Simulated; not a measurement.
# CH3AlCl2O: a barrier at many levels of theory

Aim: the barrier and energy of one elementary step (Al1–C4 formed, O3–H5 formed, C4–H5 broken) from LDA up to coupled cluster, on fixed structures, to see where each rung fails.

Method: single points in def2-TZVPP on PBE0-D4/def2-TZVP structures; program: unnamed code, Gaussian basis.

Levels: SPW92, PBE-D4, BLYP-D4, r2SCAN-D4, B97M-V, PBE0-D4, B3LYP-D4, r2SCAN0-D4, BHLYP-D4, CAM-B3LYP-D4, wB97X-V, wB97M-V, B2PLYP, PBE-QIDH, RPA on PBE, Hartree-Fock, MP2, CCSD, CCSD(T). The reference is CCSD(T) at the basis limit, from triple and quadruple zeta. Zero-point energies come from PBE0-D4 vibrations.

Correlated methods freeze the cores. B3LYP uses VWN-RPA correlation. B2PLYP carries no dispersion term here.

4 further runs of the same task are left out: 4 set aside as unsound or not needed.

### Step 1. Start, saddle and end, as given

Charge 0, multiplicity 1. The folders r, ts and p hold the start, the saddle and the end; their coordinates stand in the first inputs.

| pair | r (Å) | ts (Å) | p (Å) |
| --- | --- | --- | --- |
| Al1–C4 | 2.844 | 1.893 | 1.917 |
| O3–H5 | 2.082 | 2.840 | 0.962 |
| C4–H5 | 1.095 | 2.245 | 2.089 |

### Step 2. SPW92/def2-TZVPP

r/in.yaml

```yaml
crystal:
  periodic: [false, false, false]
  atoms:
    - {symbol: Al, position_ang: [-0.740010, -0.719593, 1.099625]}
    - {symbol: Cl, position_ang: [0.596697, -2.290236, 1.372459]}
    - {symbol: O, position_ang: [-0.448217, 0.459130, -0.038635]}
    - {symbol: C, position_ang: [0.559800, 0.726690, -0.975458]}
    - {symbol: H, position_ang: [1.354346, -0.027274, -0.959096]}
    - {symbol: Cl, position_ang: [-2.458532, -0.606437, 2.249633]}
    - {symbol: H, position_ang: [0.130030, 0.754389, -1.980845]}
    - {symbol: H, position_ang: [1.005885, 1.703531, -0.767784]}
basis:
  gaussian: {orbitals: def2-TZVPP}
hamiltonian: {xc: lda}
```

ts/in.yaml

```yaml
crystal:
  periodic: [false, false, false]
  atoms:
    - {symbol: Al, position_ang: [-0.813934, -0.174531, 0.521705]}
    - {symbol: Cl, position_ang: [1.038781, -1.691717, 1.127648]}
    - {symbol: O, position_ang: [-0.076164, 1.361533, 0.514039]}
    - {symbol: C, position_ang: [0.183176, 0.733090, -0.806490]}
    - {symbol: H, position_ang: [1.221046, -1.103505, -0.037415]}
    - {symbol: Cl, position_ang: [-2.507029, -1.062430, 1.327142]}
    - {symbol: H, position_ang: [-0.303353, 1.267944, -1.624734]}
    - {symbol: H, position_ang: [1.257477, 0.669816, -1.021996]}
basis:
  gaussian: {orbitals: def2-TZVPP}
hamiltonian: {xc: lda}
```

p/in.yaml

```yaml
crystal:
  periodic: [false, false, false]
  atoms:
    - {symbol: Al, position_ang: [-0.596174, -0.779348, 0.331590]}
    - {symbol: Cl, position_ang: [0.560216, -2.521863, 0.519881]}
    - {symbol: O, position_ang: [0.523615, 0.765351, 0.599935]}
    - {symbol: C, position_ang: [0.042613, 0.593036, -0.844486]}
    - {symbol: H, position_ang: [1.481398, 0.700227, 0.666594]}
    - {symbol: Cl, position_ang: [-2.426442, -0.680644, 1.333139]}
    - {symbol: H, position_ang: [-0.483166, 1.504496, -1.113051]}
    - {symbol: H, position_ang: [0.897939, 0.418943, -1.493702]}
basis:
  gaussian: {orbitals: def2-TZVPP}
hamiltonian: {xc: lda}
```

The same command starts each run, in its folder.

The run is started by

```console
dft run in.yaml --threads 4 --pin off --events-out ev --progress --plain --max-ram 9574MiB
```

Log of r, cut to the lines that bear on the results:

```text
Functional definition: SPW92
  name "SPW92"
  cite "Dirac, Proc. Camb. Phil. Soc. 26, 376 (1930) doi:10.1017/S0305004100016108"
  cite "Slater, Phys. Rev. 81, 385 (1951) doi:10.1103/PhysRev.81.385"
  cite "Perdew & Wang, Phys. Rev. B 45, 13244 (1992) doi:10.1103/PhysRevB.45.13244"
[...]
1365 factors; their error is unknown
[...]
mean field -34648.28892054 eV, -1273.3011323763 hartree, gradient 3.5e-5 eV, S^2 0.000000; 0 other end points of the search recorded, 0 dependent functions left out
reference -34648.28896229 eV, -1273.3011339104 hartree; 32, 32 occupied and 198, 198 virtual orbitals, 1365 factors
Total energy: -34648.28896229 eV, -1273.3011339104 hartree
```

Log of ts, cut to the lines that bear on the results:

```text
[... 5 set-up lines as earlier in the session ...]
[...]
1365 factors; their error is unknown
[...]
mean field -34644.90278877 eV, -1273.1766943288 hartree, gradient 4.1e-5 eV, S^2 0.000000; 0 other end points of the search recorded, 0 dependent functions left out
reference -34644.90282876 eV, -1273.1766957983 hartree; 32, 32 occupied and 198, 198 virtual orbitals, 1365 factors
Total energy: -34644.90282876 eV, -1273.1766957983 hartree
```

Log of p, cut to the lines that bear on the results:

```text
[... 5 set-up lines as earlier in the session ...]
[...]
1365 factors; their error is unknown
[...]
mean field -34647.08925014 eV, -1273.2570453021 hartree, gradient 7.9e-5 eV, S^2 0.000000; 0 other end points of the search recorded, 0 dependent functions left out
reference -34647.08928876 eV, -1273.2570467213 hartree; 32, 32 occupied and 198, 198 virtual orbitals, 1365 factors
Total energy: -34647.08928876 eV, -1273.2570467213 hartree
```

Times: 1.2 s (r), 1.2 s (ts), 1.1 s (p) on 4 threads of Arm Neoverse V1, shared host.

At this level: barrier 326.7 kJ/mol, step energy +115.8 kJ/mol.

### Step 3. PBE-D4/def2-TZVPP

Each input of step 2 (r, ts, p) changes in the same lines:

```diff
-hamiltonian: {xc: lda}
+hamiltonian: {xc: pbe, dispersion: d4}
```

One command serves all of them, each in its own folder.

The run is started by

```console
dft run in.yaml --threads 4 --pin off --events-out ev --progress --plain --max-ram 9574MiB
```

Output in r, cut to the lines that bear on the results:

```text
Functional definition: PBE
  name "PBE"
  cite "Perdew, Burke & Ernzerhof, Phys. Rev. Lett. 77, 3865 (1996) doi:10.1103/PhysRevLett.77.3865"
  parent pbe
[...]
1365 factors; their error is unknown
[...]
mean field -34764.90864575 eV, -1277.5868282297 hartree, gradient 4.3e-5 eV, S^2 0.000000; 0 other end points of the search recorded, 0 dependent functions left out
reference -34764.90869065 eV, -1277.5868298798 hartree; 32, 32 occupied and 198, 198 virtual orbitals, 1365 factors
Total energy: -34765.09909534 eV, -1277.5938271233 hartree
```

Log of ts, cut to the lines that bear on the results:

```text
[... 4 set-up lines as earlier in the session ...]
[...]
1365 factors; their error is unknown
[...]
mean field -34761.40910657 eV, -1277.4582225373 hartree, gradient 3.8e-5 eV, S^2 0.000000; 0 other end points of the search recorded, 0 dependent functions left out
reference -34761.40914960 eV, -1277.4582241184 hartree; 32, 32 occupied and 198, 198 virtual orbitals, 1365 factors
Total energy: -34761.61552208 eV, -1277.4658081671 hartree
```

Output in p, cut to the lines that bear on the results:

```text
[... 4 set-up lines as earlier in the session ...]
[...]
1365 factors; their error is unknown
[...]
mean field -34763.65877414 eV, -1277.5408962955 hartree, gradient 3.1e-5 eV, S^2 0.000000; 0 other end points of the search recorded, 0 dependent functions left out
reference -34763.65881602 eV, -1277.5408978344 hartree; 32, 32 occupied and 198, 198 virtual orbitals, 1365 factors
Total energy: -34763.86326212 eV, -1277.5484110902 hartree
```

They took 1.9 s (r), 1.9 s (ts), 2 s (p) on 4 threads of Arm Neoverse V1, shared host.

At this level: barrier 336.1 kJ/mol, step energy +119.2 kJ/mol.

### Step 4. BLYP-D4/def2-TZVPP

Each input of step 3 (r, ts, p) changes in the same lines:

```diff
-hamiltonian: {xc: pbe, dispersion: d4}
+hamiltonian: {xc: {name: BLYP}, dispersion: d4}
```

One command serves all of them, each in its own folder.

The run is started by

```console
dft run in.yaml --threads 4 --pin off --events-out ev --progress --plain --max-ram 9574MiB
```

r printed, cut to the lines that bear on the results:

```text
Functional definition: BLYP
  name "BLYP"
  cite "Becke, Phys. Rev. A 38, 3098 (1988) doi:10.1103/PhysRevA.38.3098"
  cite "Lee, Yang & Parr, Phys. Rev. B 37, 785 (1988) doi:10.1103/PhysRevB.37.785"
[...]
1365 factors; their error is unknown
[...]
mean field -34781.65210315 eV, -1278.2021389402 hartree, gradient 7.7e-5 eV, S^2 0.000000; 0 other end points of the search recorded, 0 dependent functions left out
reference -34781.65249597 eV, -1278.2021533761 hartree; 32, 32 occupied and 198, 198 virtual orbitals, 1365 factors
Total energy: -34782.05821239 eV, -1278.2170631796 hartree
```

Log of ts, cut to the lines that bear on the results:

```text
[... 4 set-up lines as earlier in the session ...]
[...]
1365 factors; their error is unknown
[...]
mean field -34777.95621396 eV, -1278.0663175175 hartree, gradient 5.1e-5 eV, S^2 0.000000; 0 other end points of the search recorded, 0 dependent functions left out
reference -34777.95658941 eV, -1278.0663313151 hartree; 32, 32 occupied and 198, 198 virtual orbitals, 1365 factors
Total energy: -34778.39908245 eV, -1278.0825926345 hartree
```

p printed, cut to the lines that bear on the results:

```text
[... 4 set-up lines as earlier in the session ...]
[...]
1365 factors; their error is unknown
[...]
mean field -34780.27323083 eV, -1278.1514663171 hartree, gradient 7.3e-5 eV, S^2 0.000000; 0 other end points of the search recorded, 0 dependent functions left out
reference -34780.27359934 eV, -1278.1514798595 hartree; 32, 32 occupied and 198, 198 virtual orbitals, 1365 factors
Total energy: -34780.71038775 eV, -1278.1675315377 hartree
```

Times: 1.9 s (r), 1.9 s (ts), 1.9 s (p) on 4 threads of Arm Neoverse V1, shared host.

At this level: barrier 353.1 kJ/mol, step energy +130.0 kJ/mol.

### Step 5. r2SCAN-D4/def2-TZVPP

The same edit goes into each in.yaml of step 4 (r, ts, p):

```diff
-hamiltonian: {xc: {name: BLYP}, dispersion: d4}
+hamiltonian: {xc: r2scan, dispersion: d4}
```

Each run has its own folder and the same command.

The run is started by

```console
dft run in.yaml --threads 4 --pin off --events-out ev --progress --plain --max-ram 9574MiB
```

r printed, cut to the lines that bear on the results:

```text
Functional definition: r2SCAN
  name "r2SCAN"
  cite "Furness, Kaplan, Ning, Perdew & Sun, J. Phys. Chem. Lett. 11, 8208 (2020) doi:10.1021/acs.jpclett.0c02405"
  cite "Furness, Kaplan, Ning, Perdew & Sun, J. Phys. Chem. Lett. 11, 9248 (2020) doi:10.1021/acs.jpclett.0c03077"
  parent r2scan
[...]
1365 factors; their error is unknown
[...]
mean field -34778.69912814 eV, -1278.0936191100 hartree, gradient 1.9e-5 eV, S^2 0.000000; 0 other end points of the search recorded, 0 dependent functions left out
reference -34778.69914048 eV, -1278.0936195635 hartree; 32, 32 occupied and 198, 198 virtual orbitals, 1365 factors
Total energy: -34778.74610332 eV, -1278.0953454160 hartree
```

Log of ts, cut to the lines that bear on the results:

```text
[... 5 set-up lines as earlier in the session ...]
[...]
1365 factors; their error is unknown
[...]
mean field -34774.98010067 eV, -1277.9569473716 hartree, gradient 7.8e-5 eV, S^2 0.000000; 0 other end points of the search recorded, 0 dependent functions left out
reference -34774.98011250 eV, -1277.9569478063 hartree; 32, 32 occupied and 198, 198 virtual orbitals, 1365 factors
Total energy: -34775.03001573 eV, -1277.9587817161 hartree
```

p printed, cut to the lines that bear on the results:

```text
[... 5 set-up lines as earlier in the session ...]
[...]
1365 factors; their error is unknown
[...]
mean field -34777.41812322 eV, -1278.0465430479 hartree, gradient 2.6e-5 eV, S^2 0.000000; 0 other end points of the search recorded, 0 dependent functions left out
reference -34777.41813474 eV, -1278.0465434710 hartree; 32, 32 occupied and 198, 198 virtual orbitals, 1365 factors
Total energy: -34777.46746719 eV, -1278.0483564052 hartree
```

Wall times: 4.4 s (r), 4.3 s (ts), 4.5 s (p) on 4 threads of Arm Neoverse V1, shared host.

Barrier 358.5 kJ/mol; end less start +123.4 kJ/mol.

### Step 6. B97M-V/def2-TZVPP

The same edit goes into each in.yaml of step 5 (r, ts, p):

```diff
-hamiltonian: {xc: r2scan, dispersion: d4}
+hamiltonian: {xc: {name: B97M-V}}
```

The same command starts each run, in its folder.

The run is started by

```console
dft run in.yaml --threads 4 --pin off --events-out ev --progress --plain --max-ram 9574MiB
```

Log of r, cut to the lines that bear on the results:

```text
Functional definition: B97M-V
  name "B97M-V"
  cite "Mardirossian & Head-Gordon, J. Chem. Phys. 142, 074111 (2015) doi:10.1063/1.4907719"
  cite "Becke, J. Chem. Phys. 107, 8554 (1997) doi:10.1063/1.475007"
  cite "Vydrov & Van Voorhis, J. Chem. Phys. 133, 244103 (2010) doi:10.1063/1.3521275"
  # Of w^i u^j: cxij and so on, Table III.
[...]
  gx(w, u) = cx00 + cx01*u + cx02*u^2 + (cx10 + cx11*u)*w
[...]
  gos(w, u) = cos00 + cos01*u + cos03*u^3 + cos10*w + cos32*w^3*u^2
[...]
      + integral(e_c_pw_mod_opposite_spin*gos(b97_w_opposite, b97_u_opposite)) + vv10(b, c)
1365 factors; their error is unknown
[...]
mean field -34774.01904599 eV, -1277.9216292635 hartree, gradient 3.1e-5 eV, S^2 0.000000; 0 other end points of the search recorded, 0 dependent functions left out
reference -34774.01910797 eV, -1277.9216315413 hartree; 32, 32 occupied and 198, 198 virtual orbitals, 1365 factors
Total energy: -34774.01910797 eV, -1277.9216315413 hartree
```

Output in ts, cut to the lines that bear on the results:

```text
[... 5 set-up lines as earlier in the session ...]
  # Of w^i u^j: cxij and so on, Table III.
[...]
  gx(w, u) = cx00 + cx01*u + cx02*u^2 + (cx10 + cx11*u)*w
[...]
  gos(w, u) = cos00 + cos01*u + cos03*u^3 + cos10*w + cos32*w^3*u^2
[...]
      + integral(e_c_pw_mod_opposite_spin*gos(b97_w_opposite, b97_u_opposite)) + vv10(b, c)
1365 factors; their error is unknown
[...]
mean field -34770.21541481 eV, -1277.7818483958 hartree, gradient 4.3e-5 eV, S^2 0.000000; 0 other end points of the search recorded, 0 dependent functions left out
reference -34770.21547495 eV, -1277.7818506058 hartree; 32, 32 occupied and 198, 198 virtual orbitals, 1365 factors
Total energy: -34770.21547495 eV, -1277.7818506058 hartree
```

p printed, cut to the lines that bear on the results:

```text
[... 5 set-up lines as earlier in the session ...]
  # Of w^i u^j: cxij and so on, Table III.
[...]
  gx(w, u) = cx00 + cx01*u + cx02*u^2 + (cx10 + cx11*u)*w
[...]
  gos(w, u) = cos00 + cos01*u + cos03*u^3 + cos10*w + cos32*w^3*u^2
[...]
      + integral(e_c_pw_mod_opposite_spin*gos(b97_w_opposite, b97_u_opposite)) + vv10(b, c)
1365 factors; their error is unknown
[...]
mean field -34772.71173486 eV, -1277.8735864655 hartree, gradient 2.9e-5 eV, S^2 0.000000; 0 other end points of the search recorded, 0 dependent functions left out
reference -34772.71179377 eV, -1277.8735886303 hartree; 32, 32 occupied and 198, 198 virtual orbitals, 1365 factors
Total energy: -34772.71179377 eV, -1277.8735886303 hartree
```

Wall times: 9 s (r), 9 s (ts), 9.5 s (p) on 4 threads of Arm Neoverse V1, shared host.

Barrier 367.0 kJ/mol; end less start +126.1 kJ/mol.

### Step 7. PBE0-D4/def2-TZVPP

Each input of step 6 (r, ts, p) changes in the same lines:

```diff
-hamiltonian: {xc: {name: B97M-V}}
+hamiltonian: {xc: pbe0, dispersion: d4}
+output: {orbitals: {seedname: orbitals}}
```

Each run has its own folder and the same command.

The run is started by

```console
dft run in.yaml --threads 4 --pin off --events-out ev --progress --plain --max-ram 9574MiB
```

Output in r, cut to the lines that bear on the results:

```text
Functional definition: PBE0
  name "PBE0"
  cite "Adamo & Barone, J. Chem. Phys. 110, 6158 (1999) doi:10.1063/1.478522"
[... 2 set-up lines as earlier in the session ...]
[...]
1458 factors; their error is unknown
[...]
mean field -34767.76947589 eV, -1277.6919617982 hartree, gradient 3.8e-5 eV, S^2 0.000000; 0 other end points of the search recorded, 0 dependent functions left out
reference -34767.76950920 eV, -1277.6919630224 hartree; 32, 32 occupied and 198, 198 virtual orbitals, 1458 factors
Total energy: -34767.93344196 eV, -1277.6979874404 hartree
```

Log of ts, cut to the lines that bear on the results:

```text
[... 5 set-up lines as earlier in the session ...]
[...]
1458 factors; their error is unknown
[...]
mean field -34764.02637028 eV, -1277.5544052043 hartree, gradient 4.9e-5 eV, S^2 0.000000; 0 other end points of the search recorded, 0 dependent functions left out
reference -34764.02640211 eV, -1277.5544063742 hartree; 32, 32 occupied and 198, 198 virtual orbitals, 1458 factors
Total energy: -34764.20341721 eV, -1277.5609115592 hartree
```

Log of p, cut to the lines that bear on the results:

```text
[... 5 set-up lines as earlier in the session ...]
[...]
1458 factors; their error is unknown
[...]
mean field -34766.49085313 eV, -1277.6449732786 hartree, gradient 2.8e-5 eV, S^2 0.000000; 0 other end points of the search recorded, 0 dependent functions left out
reference -34766.49088385 eV, -1277.6449744075 hartree; 32, 32 occupied and 198, 198 virtual orbitals, 1458 factors
Total energy: -34766.66655668 eV, -1277.6514302650 hartree
```

Wall times: 3.3 s (r), 3.3 s (ts), 3.3 s (p) on 4 threads of Arm Neoverse V1, shared host; peak memory 0.63 GiB.

This gives 359.9 kJ/mol for the barrier and +122.2 kJ/mol for the step.

Fields of r:

Orbitals, density, ELF and potential are computed afterwards from the orbital file.

Frontier orbitals at PBE0-D4/def2-TZVPP, with the share of their density that lies nearest to each atom:

| orbital | energy (eV) | lies on |
| --- | --- | --- |
| HOMO | -8.67 | O3 60 %; H7, H8 about 12 % each |
| LUMO | -0.85 | Al1 49 %; Cl2, Cl6 about 16 % each; O3 12 % |

ELF in a plane through or near 6 of the atoms.

Ten even steps from ' ' (0.00) to '@' (1.00):
```
                                                        
                                                        
                                                        
                                    ..::----::..        
                                    --**##**++==..      
                        ::==--    ..++%%%%%%%%##==..    
                        ++####--  ..**%%--::**%%**::    
                ::--::..##%%%%**....##%%--**==%%##--    
              ..==##====##::::##..::..##%%##%%%%**--    
              ..==++==--########--****::######**==..    
                ::====--==++**==--%%++  ::::::::..      
                ::##@@@@==............==..              
                **@@@@@@**    --##%%##%%**--            
                **@@@@@@::  ..**%%--====%%**--..        
                ::##%%==    ::##%%--##--%%##--..        
                            --##%%%%##%%%%**::          
                            ..==**######++--            
                              ..--====--::              
                                                        
                                                        
```
The map spans 11.4 Å across and 9.2 Å up, centred on the molecule. Atoms in the plane (x, y in Å): Al1 (1.5, 0.0), Cl2 (1.8, -2.0), O3 (0.0, 0.6), C4 (-1.3, 0.1), H5 (-1.3, -1.0), Cl6 (3.1, 1.3).

On the surface of density 0.002 e/bohr³ the electrostatic potential runs from -0.82 V near O3 to 3.35 V near Al1.

Fields of ts:

Orbitals, density, ELF and potential are computed afterwards from the orbital file.

Frontier orbitals at PBE0-D4/def2-TZVPP, with the share of their density that lies nearest to each atom:

| orbital | energy (eV) | lies on |
| --- | --- | --- |
| HOMO-1 | -7.72 | O3 72 %; H7, H8 about 9 % each |
| HOMO | -6.58 | O3 34 %; C4 32 %; Al1 14 % |
| LUMO | -0.87 | Al1 35 %; Cl2 21 %; H5 15 % |

ELF in a plane through or near 6 of the atoms.

Ten even steps from ' ' (0.00) to '@' (1.00):
```
                                                        
                                                        
              ..                                        
        ..--====--::..                                  
      ..==**####**++::                                  
      --**%%%%%%%%##==..          ..==++--              
    ..++%%**--==**%%**..    ....::##@@@@##::            
    ..++%%++--==**%%::....  ----++@@@@@@##::            
    ..++%%%%####%%##..%%##..++++::**%%##==..            
      --**##%%####==..##%%..##--**::##++::              
      ..::::::........    --######@@@@@@##::            
                ::++##++--..::==##@@@@@@@@==..          
              --##%%%%##****==..--%%@@@@%%--            
            ..++%%%%::--##@@@@::  --####++..            
            ..**%%%%----##%%##--                        
            ..++%%%%%%%%##++==..                        
              --**##%%##**--..                          
                --==++==--..                            
                                                        
                                                        
```
The map spans 10.6 Å across and 9.0 Å up, centred on the molecule. Atoms in the plane (x, y in Å): Al1 (-0.8, 0.5), Cl2 (-1.2, -1.9), C4 (1.0, 0.3), H5 (0.0, -1.6), Cl6 (-2.7, 1.3), H8 (1.7, -0.6).

On the surface of density 0.002 e/bohr³ the electrostatic potential runs from -1.84 V near O3 to 2.12 V near H5.

Fields of p:

The fields below are evaluated on a grid from the run's orbitals.

Frontier orbitals at PBE0-D4/def2-TZVPP, with the share of their density that lies nearest to each atom:

| orbital | energy (eV) | lies on |
| --- | --- | --- |
| HOMO-1 | -8.88 | Cl2, Cl6 about 48 % each |
| HOMO | -8.03 | C4 41 %; O3 16 %; Al1 12 % |
| LUMO | -0.29 | H5 41 %; O3 15 %; Al1 10 % |

ELF in a plane through or near 4 of the atoms.

Ten even steps from ' ' (0.00) to '@' (1.00):
```
                                                        
                                                        
                                    ........            
                                ..--++****++--..        
              ..--++==..        ::++##%%%%##**==::      
            ..##@@@@@@**::      ::**##%%%%%%%%**==..    
            ==%%@@@@@@%%++::..  ::**%%%%##%%%%##++..    
            --%%@@@@@@@@##**++..::**%%%%##%%%%##++..    
            ..==**%%##--==@@%%....  --####****==--      
            ..--++##==++--%%**==##**::::--::....        
            ::**%%@@@@++**##==::**==......              
          ..==%%@@@@@@**==::..  ..--++##**--..          
            ..**%%##**::    ..++##%%++**%%##**--..      
              ..::::..      ::**%%--==--++%%##==::      
                          ..--##%%==----++%%##==::      
                          ..==##%%%%%%##%%##**--..      
                            ::++**######**++--..        
                              ..::----::::..            
                                                        
                                                        
```
The map spans 9.9 Å across and 8.9 Å up, centred on the molecule. Atoms in the plane (x, y in Å): Al1 (1.0, 0.1), Cl2 (1.8, -1.8), C4 (-0.9, 0.3), H7 (-1.4, 1.3).

On the surface of density 0.002 e/bohr³ the electrostatic potential runs from -0.71 V near Cl2 to 3.08 V near H5.

(Continued in part 2 of 4.)
